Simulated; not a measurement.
# Sb (Antimony): lattice vibrations and screening, part 3 of 3

The task, for Sb (Antimony): relax the cell, relax to small forces and stress and compute the phonons at Γ and, if it has a gap, its response to an electric field.

DFT r2SCAN+D3(BJ), scalar-relativistic, plane waves, PAW.

**5. Linear response at Γ**

File input.yaml:

```yaml
crystal:
  lattice:
    - [2.1586920635, 1.246321444, 3.7693058677]
    - [-2.1586920635, 1.246321444, 3.7693058677]
    - [0.0, -2.4926428879, 3.7693058677]
  atoms:
    - { symbol: Sb, position: [0.2336815043, 0.2336815043, 0.2336815043] }
    - { symbol: Sb, position: [0.7663184957, 0.7663184957, 0.7663184957] }
basis:
  ecutwfc: 500
kpoints:
  mp_grid: { grid: [12, 12, 12] }
hamiltonian:
  xc: r2scan
  dispersion: d3bj
scf:
  occupations: { method: fermi_dirac, width: 0.15 }
output:
  eigenvalues: true
phonons:
  method: dfpt
  eigenvectors: true
```

Launch:

```sh
$ dft run input.yaml --threads 2 --pin off --max-ram 5120MiB --backend cpu --events-out ev --progress --plain --runs-dir out
```

Log:

```text
Warning: the engine holds no damping parameters fitted to this dispersion correction and functional, so the run takes those fitted to r2scan beside the three-body term, which d3bj leaves out (hamiltonian.dispersion, under Limitations)
Warning: RAYON_NUM_THREADS=2 ignored (pool sized by the plan → 2); use --threads N
Engine: dft, x86_64-unknown-linux-gnu
Pseudopotentials: kind: paw
Pseudopotential: Sb, paw, valence charge 15, recommended cutoff 500 eV (meta_gga), Sb.paw
Functional definition: r2SCAN
  parameter k0 = 0.174
  parameter k1 = 0.065
  parameter a1 = 4.9479
  exchange = r2scan_x(k0 = k0, k1 = k1, a1 = a1)
  correlation = r2scan_c
Crystal: 2 atoms, lattice volume = 60.846 Å³
Basis set: ecut = 500 eV, 1543 PW (Γ), exchange–correlation on 180×180×180 points (125 copies of the dense FFT grid, shifted against one another)
Bands: 19, of which v1, the nominal top of the filled ones, is band 15 counted from 1 (14 counted from 0)
Symmetry: 12 space group operations
k-points: 476 of 1728 (irreducible under 2 space group operations, time reversal used)
Non-local potential: Sb, projectors of the file, l = 0: 2, l = 1: 2, l = 2: 2, l = 3: 2
PAW form: soft (Blöchl's): semilocal exchange-correlation on the pseudo side does not see the compensation charge
PAW frozen core: Sb, regenerated for the run's functional (the file was generated under x = pbe(κ = 0.804, μ = 0.2195149727645171), c = pbe(β = 0.06672455060314922))
PAW one-centre angular grid: Sb, 590 points (default); XC on 160 Gauss nodes
Initial density: superposition of atomic densities (neutral atoms: chi_scale 0, normalization atom), corrected by the library's trained network
Initial wavefunctions: pseudopotential atomic-orbital guess
Functional: x = r2scan, c = r2scan; τ floored in thin density (d = 2e-4 eV/Å³)
SCF iter   1: F=—  HF=-12998.678608 eV  |F-HF|=—  |Δ(HF+E_count)|=         —  Δρ=5.16e-3  dr2=9.13e-3  dr2_τ=1.50e-3  ethr=1.77e-3  ⟨swp⟩=6.0  Hψ=45851  notcnv=0
preconditioner: auto → Kerker (q_TF=auto, 2.425 Å⁻¹)  [metal: Δε(μ)=0.064 eV  Ē_g=9.127 eV  σ=0.150 eV  W_gap=0.11  n_scr=14 (ndim 8)  ℏωp=15.1 eV  f_vac=0.002  D(μ)=0.32/eV (n_scr^D=0)]
SCF iter   2: F=—  HF=-12998.690716 eV  |F-HF|=—  |Δ(HF+E_count)|=   1.21e-2  Δρ=2.98e-3  dr2=3.47e-3  dr2_τ=4.66e-5  ethr=3.04e-5  ⟨swp⟩=2.1  Hψ=15809  notcnv=0
SCF iter   3: F=—  HF=-12998.691488 eV  |F-HF|=—  |Δ(HF+E_count)|=   7.71e-4  Δρ=5.66e-4  dr2=1.92e-4  dr2_τ=6.43e-6  ethr=1.16e-5  ⟨swp⟩=3.0  Hψ=16342  notcnv=0
SCF iter   4: F=—  HF=-12998.691493 eV  |F-HF|=—  |Δ(HF+E_count)|=   5.33e-6  Δρ=1.77e-4  dr2=2.39e-5  dr2_τ=3.43e-7  ethr=6.40e-7  ⟨swp⟩=3.0  Hψ=16835  notcnv=0
SCF iter   5: F=—  HF=-12998.691498 eV  |F-HF|=—  |Δ(HF+E_count)|=   4.91e-6  Δρ=5.74e-5  dr2=3.00e-6  dr2_τ=5.30e-8  ethr=7.97e-8  ⟨swp⟩=2.0  Hψ=10670  notcnv=0
SCF iter   6: F=—  HF=-12998.691499 eV  |F-HF|=—  |Δ(HF+E_count)|=   5.17e-7  Δρ=1.61e-5  dr2=1.49e-7  dr2_τ=5.98e-9  ethr=1.00e-8  ⟨swp⟩=2.9  Hψ=15962  notcnv=0
SCF iter   7: F=—  HF=-12998.691499 eV  |F-HF|=—  |Δ(HF+E_count)|=   9.50e-8  Δρ=5.18e-6  dr2=1.61e-8  dr2_τ=5.66e-10  ethr=4.96e-10  ⟨swp⟩=2.9  Hψ=17646  notcnv=0
SCF iter   8: F=—  HF=-12998.691499 eV  |F-HF|=—  |Δ(HF+E_count)|=   7.49e-9  Δρ=6.27e-7  dr2=3.06e-10  dr2_τ=8.37e-12  ethr=5.36e-11  ⟨swp⟩=2.0  Hψ=16214  notcnv=0
SCF iter   9: F=—  HF=-12998.691499 eV  |F-HF|=—  |Δ(HF+E_count)|=  2.80e-10  Δρ=2.21e-7  dr2=6.52e-11  dr2_τ=2.71e-13  ethr=1.02e-12  ⟨swp⟩=2.0  Hψ=11497  notcnv=0
SCF iter  10: F=-12998.691499 eV  HF=-12998.691499 eV  |F-HF|=1.82e-12  |Δ(HF+E_count)|=  1.09e-11  Δρ=6.21e-8  dr2=4.62e-12  dr2_τ=3.49e-14  ethr=1.00e-12  ⟨swp⟩=5.3  Hψ=40188  notcnv=0
SCF 1 converged in 10 iterations: F = -12998.691499 eV  dr2 = 4.62e-12
DFPT response loops at Γ: preconditioner auto → Kerker (q_TF=auto, 2.425 Å⁻¹) (partly filled bands, converged f_vac=0.004); β = 1.00, the filter's whole step (`scf.mixing.beta` (0.50) is not read by the response loops under this deck's `scf.mixing.preconditioner`; to damp them name `kerker` or `kerker_dos`, under which they read `scf.mixing.beta`, and type it under 1.00, their step now; both keys bind the ground state too); Broyden in place of MSR1
SCF converged after 10 iterations
Free energy (F): -12998.691499 eV
Harris-Foulkes:  -12998.691499 eV  (|F-HF|=1.82e-12)
Internal energy: -12998.663904 eV  (E = F + TS)
E sigma→0 (E₀):  -12998.677702 eV
Entropy (-TS):   -0.027594 eV (-13.797 meV/atom)
Fermi energy:    9.914062 eV
--- Per-component energies (eV) ---
  E_band       = -362.886672
  E_kinetic    = 412.260246
  E_local      = -3205.658046  (includes V_loc(G=0)·N_el)
  E_nonlocal   = 725.962418
  E_hartree    = 1454.595630
  E_xc         = -254.415557
  E_vxc        = -205.160447  (∫ρ·V_xc dr)
  E_paw        = -9203.751225  (= ΣΔE_a)
  E_vpaw       = -1013.319443  (= ΣTr[D̂ρ^β])
  E_aug_tail   = -0.000001  (compensation charges beyond the density's cutoff)
  E_vtau       = 13.837348  (kinetic-family band-sum trace: ∫τ·v_τ [+ j·A + Jᵃ·Aᵃ] dr)
  E_ewald      = -2928.231160
  E_disp       = -0.438283  (pairwise vdW)
  E_core_change = 1.012074  (= ΣΔE_core)
  E_smearing   = -0.027594  (= −TS)
  E_closure    = 0.000000  (closes the sum)
  Σ components = -12998.691499   (vs F -12998.691499, Δ=0.00e0)
--- Band table (eV; the first three rows and the last of 476) ---
  k-point 0: bands = ["-20.3936", "-20.3936", "-20.2990", "-20.2990", "-20.2723", "-20.1777", "-20.1777", "-20.1705", "-20.0936", "-20.0936", "-3.3421", "5.0929", "7.6591", "7.9447", "7.9447", "12.1199", "12.7251", "12.7251", "15.4069"]
  k-point 1: bands = ["-20.3906", "-20.3894", "-20.2976", "-20.2966", "-20.2705", "-20.1796", "-20.1789", "-20.1725", "-20.0979", "-20.0968", "-3.2615", "4.6911", "7.6973", "7.9269", "8.1161", "12.0892", "12.5236", "12.5280", "15.0522"]
  k-point 2: bands = ["-20.3819", "-20.3769", "-20.2935", "-20.2894", "-20.2651", "-20.1853", "-20.1835", "-20.1775", "-20.1100", "-20.1061", "-3.0209", "3.7798", "7.7139", "7.8849", "8.4871", "11.8227", "12.0232", "12.0394", "14.8579"]
  k-point 475: bands = ["-20.3401", "-20.3401", "-20.2793", "-20.2793", "-20.2505", "-20.1920", "-20.1920", "-20.1902", "-20.1524", "-20.1524", "-1.7257", "0.5650", "8.4828", "8.4828", "9.6441", "10.0212", "10.0212", "11.1780", "17.4847"]
--- Phonons (Γ-DFPT): 2 representative perturbations + reference, on 476 of 1728 k-points (Σ response iterations 15) ---
  k mesh reduced under 2 symmetry operations, with k and −k counted as one. Each operation leaves every solved perturbation unchanged. A smaller set is not considered because the functional reads the kinetic-energy density
  ASR residual: 5.304e-5 → 0.000e0 eV/Å²; symmetrization residual: 1.855e-6 eV/Å²
  pairwise dispersion correction: d3bj (s6 = 1.0, s8 = 0.78981345, a1 = 0.49484001, a2_bohr = 5.73083694), with the weights of each atom's references fixed at the reference crystal's, and the forces and stress that the weights' published response gives there kept as a pressure on the atom's counted neighbours (hamiltonian.dispersion)
  ASR residual per site (eV/Å²): 5.30e-5 5.30e-5
  Γ frequencies (cm⁻¹): 0.00 0.00 0.00 100.52 100.52 147.07
  non-analytic LO–TO correction: not included (Born effective charges unavailable; polar crystals: no LO–TO splitting at Γ)
```

Wall time 10 min (2 threads of Intel Xeon at 2.50GHz (Skylake/Cascade Lake), shared host); peak memory 3.2 GiB.

Optical levels at the zone centre, without the three acoustic modes (i: imaginary):

```
cm⁻¹  modes
 101      2
 147      1
```

Displacements in the lowest optical mode (101 cm⁻¹), eigenvector over the root of the mass, scaled so that the longest move is 1. It is one member of a degenerate level, so its direction within the level is arbitrary.

```csv
atom,x,y,z
Sb1,0.00,1.00,0.00
Sb2,0.00,-1.00,0.00
```

Displacements in the highest mode (147 cm⁻¹), eigenvector over the root of the mass, scaled so that the longest move is 1.

```csv
atom,x,y,z
Sb1,0.00,0.00,-1.00
Sb2,0.00,0.00,1.00
```

**6. Outcome**

This closing draws on all 3 parts. Changes of volume or cell count from the first structure of part 1.

| quantity | value |
| --- | --- |
| relaxed cell (conventional) | a = 4.317 Å, b = 4.317 Å, c = 11.308 Å, α = 90.00°, β = 90.00°, γ = 120.00° |
| space group (0.01 Å) | R-3m (No. 166) |
| volume | 30.42 Å³/atom |
| optical modes at Γ | 101 to 147 cm⁻¹ |

The cell grew by 0.7 % in volume on relaxing. All optical modes at Γ are real, so no distortion that keeps the cell lowers the energy to second order; that says nothing of other wave vectors. Measured lines, each beside the nearest calculated frequency (matched by position alone): 150 measured, 147 calculated; 110 measured, 101 calculated cm⁻¹; the first is 149.8 cm⁻¹ (300 K; “Effect of pressure on the Raman modes of antimony”, 2006, arxiv:cond-mat/0608676). The runs treat Sb without spin-orbit coupling. In a metal such response values depend on mesh and smearing, which were not converged here. Measured lattice constant a of Sb: 4.3007 Å (4 K; quoted in “Effect of pressure on the Raman modes of antimony”, 2006, arxiv:cond-mat/0608676). This calculation gives 4.317 Å (+0.4 %). That is the cell relaxed with r2SCAN+D3(BJ).
